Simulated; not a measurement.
# Rb2CoF6 (Fm-3m): one cell, many starting occupations (series 2), part 3 of 4

Task: map the metastable states of Rb2CoF6 (Fm-3m) by varying the start. Cell and atoms stay fixed.

DFT LDA+U (U_eff = 2 eV on Co d), plane waves, PAW.

**4. Random orbitals: single harmonics, first filling**

Input file input.yaml:

```yaml
crystal:
  lattice:
    - [0.0, 4.22999968, 4.22999968]
    - [4.22999968, 0.0, 4.22999968]
    - [4.22999968, 4.22999968, 0.0]
  atoms:
    - { symbol: Rb, position: [0.25, 0.25, 0.25] }
    - { symbol: Rb, position: [0.75, 0.75, 0.75] }
    - { symbol: Co, position: [0.0, 0.0, 0.0], spin: 5.0 }
    - { symbol: F, position: [0.805, 0.195, 0.195] }
    - { symbol: F, position: [0.195, 0.805, 0.195] }
    - { symbol: F, position: [0.195, 0.805, 0.805] }
    - { symbol: F, position: [0.805, 0.195, 0.805] }
    - { symbol: F, position: [0.195, 0.195, 0.805] }
    - { symbol: F, position: [0.805, 0.805, 0.195] }
basis:
  ecutwfc: 420
  ecutrho_ratio: 4
kpoints:
  mp_grid: { grid: [4, 4, 4] }
hamiltonian:
  xc: lda
  hubbard:
    sites:
      - { site: 2, l: d, u_eff: 2.0, starting_ns: [{ spin: up, occupation_matrix: s2up }, { spin: down, occupation_matrix: s2down }] }
    occupation_matrices:
      s2up:
        matrix:
          - [0.97, 0.0, 0.0, 0.0, 0.0]
          - [0.0, 0.97, 0.0, 0.0, 0.0]
          - [0.0, 0.0, 0.97, 0.0, 0.0]
          - [0.0, 0.0, 0.0, 0.97, 0.0]
          - [0.0, 0.0, 0.0, 0.0, 0.97]
      s2down:
        matrix:
          - [0.02, 0.0, 0.0, 0.0, 0.0]
          - [0.0, 0.02, 0.0, 0.0, 0.0]
          - [0.0, 0.0, 0.02, 0.0, 0.0]
          - [0.0, 0.0, 0.0, 0.02, 0.0]
          - [0.0, 0.0, 0.0, 0.0, 0.02]
    ns_hold: { iters: 5 }
scf:
  occupations: { method: gaussian, width: 0.05 }
  lower_state_search: "off"
  max_iter: 150
output:
  forces: true
  stress: true
  eigenvalues: true
  populations: true
  hubbard: { sites: [{ site: 2, l: d }] }
magnetization:
  spin_polarized: true
```

At this filling each channel is wholly full or empty, so no choice of orbitals remains. The typed matrices put 0.97 on the chosen orbitals and 0.02 on the others, and are held for 5 cycles.

Run with:

```
$ dft run input.yaml --threads 4 --pin off --max-ram 6144MiB --backend cpu --events-out ev --progress --plain --runs-dir out
```

What it wrote:

```text
Warning: RAYON_NUM_THREADS=4 ignored (pool sized by the plan → 4); use --threads N
Rb: projections on atomic orbitals take those of the free atom [Ar 3d10] 4s2 4p6 5s1, of charge +0.00 (hamiltonian.pseudopotentials.projection_atoms); the dataset's partial waves leave at most 2.5e-6 of an orbital's norm unspanned inside its sphere
Co: projections on atomic orbitals take those of the free atom [Ne] 3s2 3p6 3d7 4s2, of charge +0.00 (hamiltonian.pseudopotentials.projection_atoms); the dataset's partial waves leave at most 1.4e-6 of an orbital's norm unspanned inside its sphere
F: projections on atomic orbitals take those of the free atom [He] 2s2 2p5, of charge +0.00 (hamiltonian.pseudopotentials.projection_atoms); the dataset's partial waves leave at most 1.6e-8 of an orbital's norm unspanned inside its sphere
Engine: dft, x86_64-unknown-linux-gnu
Pseudopotentials: kind: paw
Pseudopotential: Rb, paw, valence charge 9, recommended cutoff 420 eV (normal), Rb.paw
Pseudopotential: Co, paw, valence charge 17, recommended cutoff 420 eV (normal), Co.paw
Pseudopotential: F, paw, valence charge 7, recommended cutoff 420 eV (normal), F.paw
Functional definition: SPW92
  exchange = slater_x
  correlation = pw_c
Crystal: 9 atoms, lattice volume = 151.374 Å³
Basis set: ecut = 420 eV, 2891 PW (Γ)
Bands: 50, of which v1, the nominal top of the filled ones, is band 39 counted from 1 (38 counted from 0)
Symmetry: 48 space group operations
Space group: Fm-3m (ITA 225), of the structure as read, at distance tolerance 5.3e-5 Å
Magnetic group: BNS 225.116 (UNI 1618), of the structure as read, at distance tolerance 5.3e-5 Å
k-points: 8 of 64
Non-local potential: Rb, projectors of the file, l = 0: 3, l = 1: 2, l = 2: 2
Non-local potential: Co, projectors of the file, l = 0: 3, l = 1: 2, l = 2: 3, l = 3: 1
Non-local potential: F, projectors of the file, l = 0: 2, l = 1: 2, l = 2: 1
PAW form: soft (Blöchl's): semilocal exchange-correlation on the pseudo side does not see the compensation charge
PAW frozen core: Rb, regenerated for the run's functional, and the local potential with it (the file was generated under x = pbe(κ = 0.804, μ = 0.2195149727645171), c = pbe(β = 0.06672455060314922))
PAW frozen core: Co, regenerated for the run's functional, and the local potential with it (the file was generated under x = pbe(κ = 0.804, μ = 0.2195149727645171), c = pbe(β = 0.06672455060314922))
PAW frozen core: F, regenerated for the run's functional, and the local potential with it (the file was generated under x = pbe(κ = 0.804, μ = 0.2195149727645171), c = pbe(β = 0.06672455060314922))
PAW one-centre angular grid: Rb, 110 points (default); XC on 64 Gauss nodes
PAW one-centre angular grid: Co, 590 points (default); XC on 64 Gauss nodes
PAW one-centre angular grid: F, 110 points (default); XC on 64 Gauss nodes
Initial density: superposition of atomic densities (chi_scale 0.1, normalization cell, long waves kept (reshape's long-wave potential 0.00 eV rms))
Starting moments: Σ|m| = 5 μB on 1 of 9 sites
Initial wavefunctions: pseudopotential atomic-orbital guess
Functional: x = slater, c = lda
SCF iter   1: F=—  HF=-16176.081718 eV  |F-HF|=—  |Δ(HF+E_count)|=         —  Δρ=2.88e-1 (↑8.88e-2 ↓2.88e-1)  dr2=9.56e1  dr2_m=3.43e1  M=0.585 μB ∫|m|=1.213 μB  β_m=0.30  ethr=3.10e-3  ⟨swp⟩=8.7  Hψ=3699  notcnv=0  defer=2
preconditioner: auto → Kerker (q_TF=auto, 2.438 Å⁻¹)  [metal: Δε(μ)=0.003 eV  Ē_g=14.415 eV  σ=0.050 eV  W_gap=0.04  n_scr=26 (ndim 8)  ℏωp=24.3 eV  f_vac=0.138  D(μ)=22.35/eV (n_scr^D=338)]
spin=Collinear: Kerker preconditioning applied to the charge; magnetization (m = ρ↑ − ρ↓) channel mixes plain (no charge-response kernel on spin).
SCF iter   2: F=—  HF=-16167.481832 eV  |F-HF|=—  |Δ(HF+E_count)|=    8.60e0  Δρ=8.71e-2 (↑3.76e-2 ↓8.71e-2)  dr2=1.41e1  dr2_m=1.50e0  M=4.746 μB ∫|m|=4.746 μB  β_m=1.00  ethr=3.10e-3  ⟨swp⟩=3.9  Hψ=2134  notcnv=0  defer=60
SCF iter   3: F=—  HF=-16165.231495 eV  |F-HF|=—  |Δ(HF+E_count)|=    2.25e0  Δρ=5.70e-2 (↑5.70e-2 ↓2.63e-2)  dr2=3.93e0  dr2_m=1.96e0  M=3.522 μB ∫|m|=3.538 μB  β_m=0.30  ethr=3.10e-3  ⟨swp⟩=2.8  Hψ=1699  notcnv=0  defer=60
SCF iter   4: F=—  HF=-16165.575273 eV  |F-HF|=—  |Δ(HF+E_count)|=   3.44e-1  Δρ=1.35e-1 (↑6.19e-2 ↓1.35e-1)  dr2=7.37e0  dr2_m=1.25e1  M=1.002 μB ∫|m|=1.800 μB  β_m=0.30  ethr=3.10e-3  ⟨swp⟩=3.2  Hψ=1772  notcnv=0  defer=63
SCF iter   5: F=—  HF=-16165.301115 eV  |F-HF|=—  |Δ(HF+E_count)|=   2.74e-1  Δρ=4.84e-2 (↑2.23e-2 ↓4.84e-2)  dr2=4.63e0  dr2_m=5.05e-1  M=3.960 μB ∫|m|=3.965 μB  β_m=1.00  ethr=3.10e-3  ⟨swp⟩=3.8  Hψ=1713  notcnv=0  defer=68
SCF iter   6: F=—  HF=-16164.646961 eV  |F-HF|=—  |Δ(HF+E_count)|=   6.54e-1  Δρ=2.40e-2 (↑2.40e-2 ↓1.51e-2)  dr2=1.72e0  dr2_m=3.50e-2  M=3.836 μB ∫|m|=3.846 μB  β_m=0.30  ethr=3.10e-3  ⟨swp⟩=2.3  Hψ=1016  notcnv=0  defer=63
Mixer restart at iter 6: flushing history
SCF iter   7: F=—  HF=-16165.112088 eV  |F-HF|=—  |Δ(HF+E_count)|=         —  Δρ=9.38e-2 (↑8.05e-2 ↓9.38e-2)  dr2=6.93e-1  dr2_m=1.03e1  M=1.052 μB ∫|m|=1.688 μB  β_m=0.30  ethr=2.24e-3  ⟨swp⟩=1.9  Hψ=873  notcnv=0  defer=63
SCF iter   8: F=—  HF=-16166.326531 eV  |F-HF|=—  |Δ(HF+E_count)|=    1.21e0  Δρ=6.89e-2 (↑6.53e-2 ↓6.89e-2)  dr2=2.04e-1  dr2_m=6.15e0  M=1.000 μB ∫|m|=1.504 μB  β_m=0.30  ethr=9.01e-4  ⟨swp⟩=2.0  Hψ=983  notcnv=0  defer=64
SCF iter   9: F=—  HF=-16166.986173 eV  |F-HF|=—  |Δ(HF+E_count)|=   6.60e-1  Δρ=5.14e-2 (↑4.97e-2 ↓5.14e-2)  dr2=8.18e-2  dr2_m=3.52e0  M=1.000 μB ∫|m|=1.390 μB  β_m=0.30  ethr=2.64e-4  ⟨swp⟩=2.5  Hψ=1256  notcnv=0  defer=66
[... 3 lines left out ...]
spin-set hold released at iteration 11 (site moments contracting): the magnetisation degrees of freedom join the quasi-Newton model from the next iteration; the mixer history was flushed
SCF iter  12: F=—  HF=-16167.692761 eV  |F-HF|=—  |Δ(HF+E_count)|=   1.23e-1  Δρ=2.28e-2 (↑2.28e-2 ↓2.20e-2)  dr2=9.67e-3  dr2_m=6.96e-1  M=1.000 μB ∫|m|=1.192 μB  β_m=0.65  ethr=1.53e-5  ⟨swp⟩=2.0  Hψ=1197  notcnv=0  defer=66
SCF iter  13: F=—  HF=-16167.863786 eV  |F-HF|=—  |Δ(HF+E_count)|=   1.71e-1  Δρ=2.68e-3 (↑1.39e-3 ↓2.68e-3)  dr2=1.39e-2  dr2_m=2.98e-3  M=1.000 μB ∫|m|=1.050 μB  β_m=0.76  ethr=1.26e-5  ⟨swp⟩=2.0  Hψ=1513  notcnv=0  defer=70
SCF iter  14: F=—  HF=-16167.866873 eV  |F-HF|=—  |Δ(HF+E_count)|=   3.09e-3  Δρ=2.42e-3 (↑2.42e-3 ↓2.30e-3)  dr2=1.88e-2  dr2_m=4.35e-4  M=1.000 μB ∫|m|=1.045 μB  β_m=0.61  ethr=1.26e-5  ⟨swp⟩=2.0  Hψ=1501  notcnv=0  defer=70
SCF iter  15: F=—  HF=-16167.864182 eV  |F-HF|=—  |Δ(HF+E_count)|=   2.69e-3  Δρ=5.88e-4 (↑4.11e-4 ↓5.88e-4)  dr2=1.96e-3  dr2_m=1.83e-4  M=1.000 μB ∫|m|=1.045 μB  β_m=0.80  ethr=1.26e-5  ⟨swp⟩=2.0  Hψ=1392  notcnv=0  defer=70
SCF iter  16: F=—  HF=-16167.864631 eV  |F-HF|=—  |Δ(HF+E_count)|=   4.49e-4  Δρ=1.61e-4 (↑1.48e-4 ↓1.61e-4)  dr2=5.90e-4  dr2_m=5.17e-7  M=1.000 μB ∫|m|=1.043 μB  β_m=0.90  ethr=2.55e-6  ⟨swp⟩=1.1  Hψ=830  notcnv=0  defer=70
SCF iter  17: F=—  HF=-16167.865034 eV  |F-HF|=—  |Δ(HF+E_count)|=   4.03e-4  Δρ=1.03e-4 (↑1.02e-4 ↓1.03e-4)  dr2=5.67e-5  dr2_m=6.46e-7  M=1.000 μB ∫|m|=1.043 μB  β_m=0.95  ethr=7.66e-7  ⟨swp⟩=2.3  Hψ=1067  notcnv=0  defer=70
SCF iter  18: F=—  HF=-16167.865045 eV  |F-HF|=—  |Δ(HF+E_count)|=   1.07e-5  Δρ=7.44e-5 (↑7.06e-5 ↓7.44e-5)  dr2=2.18e-5  dr2_m=5.84e-8  M=1.000 μB ∫|m|=1.043 μB  β_m=0.94  ethr=7.37e-8  ⟨swp⟩=2.2  Hψ=991  notcnv=0  defer=70
SCF iter  19: F=—  HF=-16167.865042 eV  |F-HF|=—  |Δ(HF+E_count)|=   2.93e-6  Δρ=1.28e-5 (↑1.21e-5 ↓1.28e-5)  dr2=5.48e-7  dr2_m=2.95e-9  M=1.000 μB ∫|m|=1.043 μB  β_m=0.82  ethr=2.83e-8  ⟨swp⟩=2.0  Hψ=995  notcnv=0  defer=70
SCF iter  20: F=—  HF=-16167.865042 eV  |F-HF|=—  |Δ(HF+E_count)|=   1.07e-7  Δρ=1.18e-5 (↑9.92e-6 ↓1.18e-5)  dr2=6.68e-7  dr2_m=2.52e-9  M=1.000 μB ∫|m|=1.043 μB  β_m=0.91  ethr=7.11e-10  ⟨swp⟩=2.0  Hψ=1354  notcnv=0  defer=70
SCF iter  21: F=-16167.865042 eV  HF=-16167.865042 eV  |F-HF|=2.14e-8  |Δ(HF+E_count)|=   1.10e-7  Δρ=3.07e-6 (↑2.07e-6 ↓3.07e-6)  dr2=4.06e-8  dr2_m=5.82e-10  M=1.000 μB ∫|m|=1.043 μB  ethr=1.30e-10  ⟨swp⟩=11.9  Hψ=3920  notcnv=0
SCF 1 converged in 21 iterations: F = -16167.865042 eV  dr2 = 4.06e-8
SCF converged after 21 iterations
Magnetization: 1.0000 μB (39.0000 up, 38.0000 down)
Absolute magnetization: 1.0465 μB (∫|ρ↑−ρ↓|, with the PAW one-centre terms)
Spin contamination: 0.0025 ħ² per cell (⟨S²⟩ above its minimum at these occupations)
Per-site moments (μB) at R_I (Å): [(0.0024686591909215834, 1.2486527423504272), (0.0024686591909215904, 1.248652742350427), (0.6668191999012254, 0.6805011985199998), (0.03306265745311245, 0.6805011985199999), (0.03306265745311237, 0.6805011985199999), (0.03306265745311238, 0.6805011985199998), (0.03306265745311252, 0.6805011985199998), (0.03306265745311242, 0.6805011985199999), (0.03306265745311247, 0.6805011985199998)]
Free energy (F): -16167.865042 eV
Harris-Foulkes:  -16167.865042 eV  (|F-HF|=2.14e-8)
Internal energy: -16167.837823 eV  (E = F + TS)
E sigma→0 (E₀):  -16167.851432 eV
Entropy (-TS):   -0.027219 eV (-3.024 meV/atom)
Fermi energy:    2.881162 eV
--- Per-component energies (eV) ---
  E_band       = -939.453385
  E_kinetic    = 2080.315635
  E_local      = -12269.230731  (includes V_loc(G=0)·N_el)
  E_nonlocal   = 1264.481833
  E_hartree    = 5015.592710
  E_xc         = -886.283708
  E_vxc        = -1086.593434  (∫ρ·V_xc dr)
  E_hubbard    = 1.509125  (on-site DFT+U / exact-exchange correction)
  E_vhub       = -3.970303  (the Hubbard potential's part of the band-sum identity)
  E_paw        = -7617.147912  (= ΣΔE_a)
  E_vpaw       = -955.652510  (= ΣTr[D̂ρ^β])
  E_aug_tail   = 0.011973  (compensation charges beyond the density's cutoff)
  E_ewald      = -3758.727026
  E_core_change = 1.640279  (= ΣΔE_core)
  E_smearing   = -0.027219  (= −TS)
  E_closure    = 0.000000  (closes the sum)
  Σ components = -16167.865042   (vs F -16167.865042, Δ=0.00e0)
--- Specified on-site occupations, and those of the state reported ---
  electrons in the specified blocks: 4.9500 specified, 6.9886 found
  site 2 (l=d) ↓: largest change of an orbital's occupation 0.7571; electrons 0.1000 specified, 3.1390 found; spectral distance 1.4193
  site 2 (l=d) ↑: largest change of an orbital's occupation 0.5367; electrons 4.8500 specified, 3.8496 found; spectral distance 0.7602
--- Forces (eV/Å), atoms counted from 1 ---
  atom   1  Rb    -0.00000000    -0.00000000     0.00000000
  atom   2  Rb     0.00000000    -0.00000000    -0.00000000
  atom   3  Co    -0.00000000     0.00000000     0.00000000
  atom   4  F      4.36713610     0.00000000    -0.00000000
  atom   5  F     -0.00000000     4.36713610     0.00000000
  atom   6  F     -4.36713610    -0.00000000    -0.00000000
  atom   7  F      0.00000000    -4.36713610     0.00000000
  atom   8  F      0.00000000     0.00000000     4.36713610
  atom   9  F      0.00000000     0.00000000    -4.36713610
  max |Σ_I F_I| component: 8.88e-16 eV/Å
--- Stress (GPa, compression-positive) ---
       12.333687       0.000000       0.000000
       -0.000000      12.333687       0.000000
        0.000000       0.000000      12.333687
  P = ⅓ Tr σ = 12.3337 GPa (123.337 kbar)
--- Band table (eV; the first three rows and the last of 16) ---
  k-point 0 ↑: bands = ["-92.9197", "-56.6378", "-56.6378", "-56.6378", "-21.4875", "-21.3563", "-20.1290", "-19.0273", "-19.0273", "-18.9806", "-18.9806", "-18.9806", "-5.9217", "-5.9217", "-5.9217", "-5.5145", "-5.5145", "-5.5145", "-3.5706", "-3.5706", "-3.2552", "-3.2552", "-3.2552", "-3.1980", "-1.8337", "-1.8337", "-1.8337", "-0.1135", "-0.1135", "-0.1135", "0.1260", "0.1260", "0.1260", "0.8271", "0.8271", "0.8271", "2.0060", "2.0060", "2.0060", "5.9221", "5.9221", "7.9988", "10.3880", "10.3880", "11.3265", "11.3265", "11.3265", "13.4530", "13.4530", "13.4530"]
  k-point 1 ↑: bands = ["-92.9197", "-56.6378", "-56.6378", "-56.6378", "-21.4555", "-21.3647", "-20.1618", "-19.0306", "-19.0306", "-18.9831", "-18.9784", "-18.9784", "-5.8380", "-5.8380", "-5.7383", "-5.5354", "-5.5354", "-5.4822", "-3.5858", "-3.5858", "-3.4339", "-3.3133", "-3.3133", "-3.1036", "-1.9428", "-1.8133", "-1.8133", "-0.1547", "-0.1547", "-0.0938", "-0.0502", "0.1161", "0.1161", "0.7909", "0.7909", "0.8021", "1.9512", "2.0026", "2.0026", "5.8767", "5.8767", "8.6251", "10.7752", "10.7752", "10.9943", "11.7066", "11.7066", "12.8828", "13.1090", "13.1090"]
  k-point 2 ↑: bands = ["-92.9197", "-56.6378", "-56.6378", "-56.6378", "-21.4032", "-21.3920", "-20.1957", "-19.0335", "-19.0335", "-18.9855", "-18.9764", "-18.9764", "-5.7193", "-5.7193", "-5.5880", "-5.5880", "-5.4959", "-5.4697", "-3.6528", "-3.6081", "-3.6081", "-3.3669", "-3.3669", "-3.0019", "-2.0547", "-1.7936", "-1.7936", "-0.2177", "-0.1928", "-0.1928", "-0.0722", "0.1110", "0.1110", "0.7512", "0.7512", "0.7764", "1.8962", "1.9995", "1.9995", "5.8338", "5.8338", "9.6761", "10.3394", "11.5001", "11.5001", "11.9078", "11.9078", "12.4572", "12.8571", "12.8571"]
  k-point 7 ↓: bands = ["-92.0476", "-55.7992", "-55.7992", "-55.7992", "-21.3855", "-21.3855", "-20.1532", "-18.9680", "-18.9524", "-18.9127", "-18.9039", "-18.9039", "-5.6753", "-5.6237", "-5.5708", "-5.5708", "-5.4455", "-5.3677", "-3.4161", "-3.3571", "-3.1397", "-3.1397", "-3.0138", "-2.8997", "-1.8489", "-1.8215", "-1.8215", "-0.1026", "-0.1026", "-0.0451", "-0.0322", "-0.0322", "0.1325", "0.7895", "0.8495", "0.8495", "2.8134", "2.8134", "2.9064", "6.1195", "6.3352", "10.4290", "10.6048", "10.6048", "11.6778", "11.6778", "12.0730", "12.6834", "13.1090", "13.2572"]
Occupation matrices written to <dir>
--- Löwdin populations: 9 sites ---
  site symbol       q [e]    m [muB]
     0     Rb      8.1576     0.0001
     1     Rb      8.1576     0.0001
     2     Co     15.5271     0.6956
     3      F      7.4838     0.0496
     4      F      7.4838     0.0496
     5      F      7.4838     0.0496
     6      F      7.4838     0.0496
     7      F      7.4838     0.0496
     8      F      7.4838     0.0496
  spilling = 0.003310 (of n_electrons = 77.000000)
--- Occupation matrices: 1 shell (run DFT+U table (all-electron-ortho-atomic); ε = 1.83e-3) ---
  Co2 d_3D: site group Oh (m-3m)
  Co2 d_3D up     Tr n = 3.8496  λ = 0.433 0.433 0.994 0.994 0.994  [2× z2 0.50 (Eg 1.00) Eg(1.00) | 3× xz 0.33 (T2g 1.00) T2g(1.00)]
  Co2 d_3D dn     Tr n = 3.1390  λ = 0.404 0.404 0.777 0.777 0.777  [2× z2 0.50 (Eg 1.00) Eg(1.00) | 3× xz 0.33 (T2g 1.00) T2g(1.00)]
  specified occupation → Co2 d_3D up: matrix, ‖Δ‖_F = 0.7602, Tr Δ = +1.0004, displaced = 0.5732, d_λ = 0.7602; orbital distance = 0.0000
  specified occupation → Co2 d_3D dn: matrix, ‖Δ‖_F = 1.4193, Tr Δ = -3.0390, displaced = 1.5195, d_λ = 1.4193; orbital distance = 0.0000
  Tr n, λ and their labels are of the run-group-symmetrised matrices; stabiliser: 48 of 96 elements of G0×{1,Θ} (closed), max defect 2.5e-15 at τ = 3.9e-4
```

Run time: 2.7 s. Hardware: 4 threads of Intel Xeon 6975P-C (Granite Rapids), shared host; peak memory 0.59 GiB.

Result: no gap, pressure 12.3 GPa, moments in spheres Co 0.67 μB, largest force component 4.37 eV/Å, 48 symmetry operations imposed. The program reports that the typed filling wasn't kept.

The shells' filling, with natural orbitals sorted by occupation:

```csv
shell,channel,electrons,over 0.8,0.2 to 0.8,under 0.2
Co 3d (atom 3),up,3.85,3,2,0
Co 3d (atom 3),down,3.14,0,5,0
```

(Part 3 of 4 ends here.)
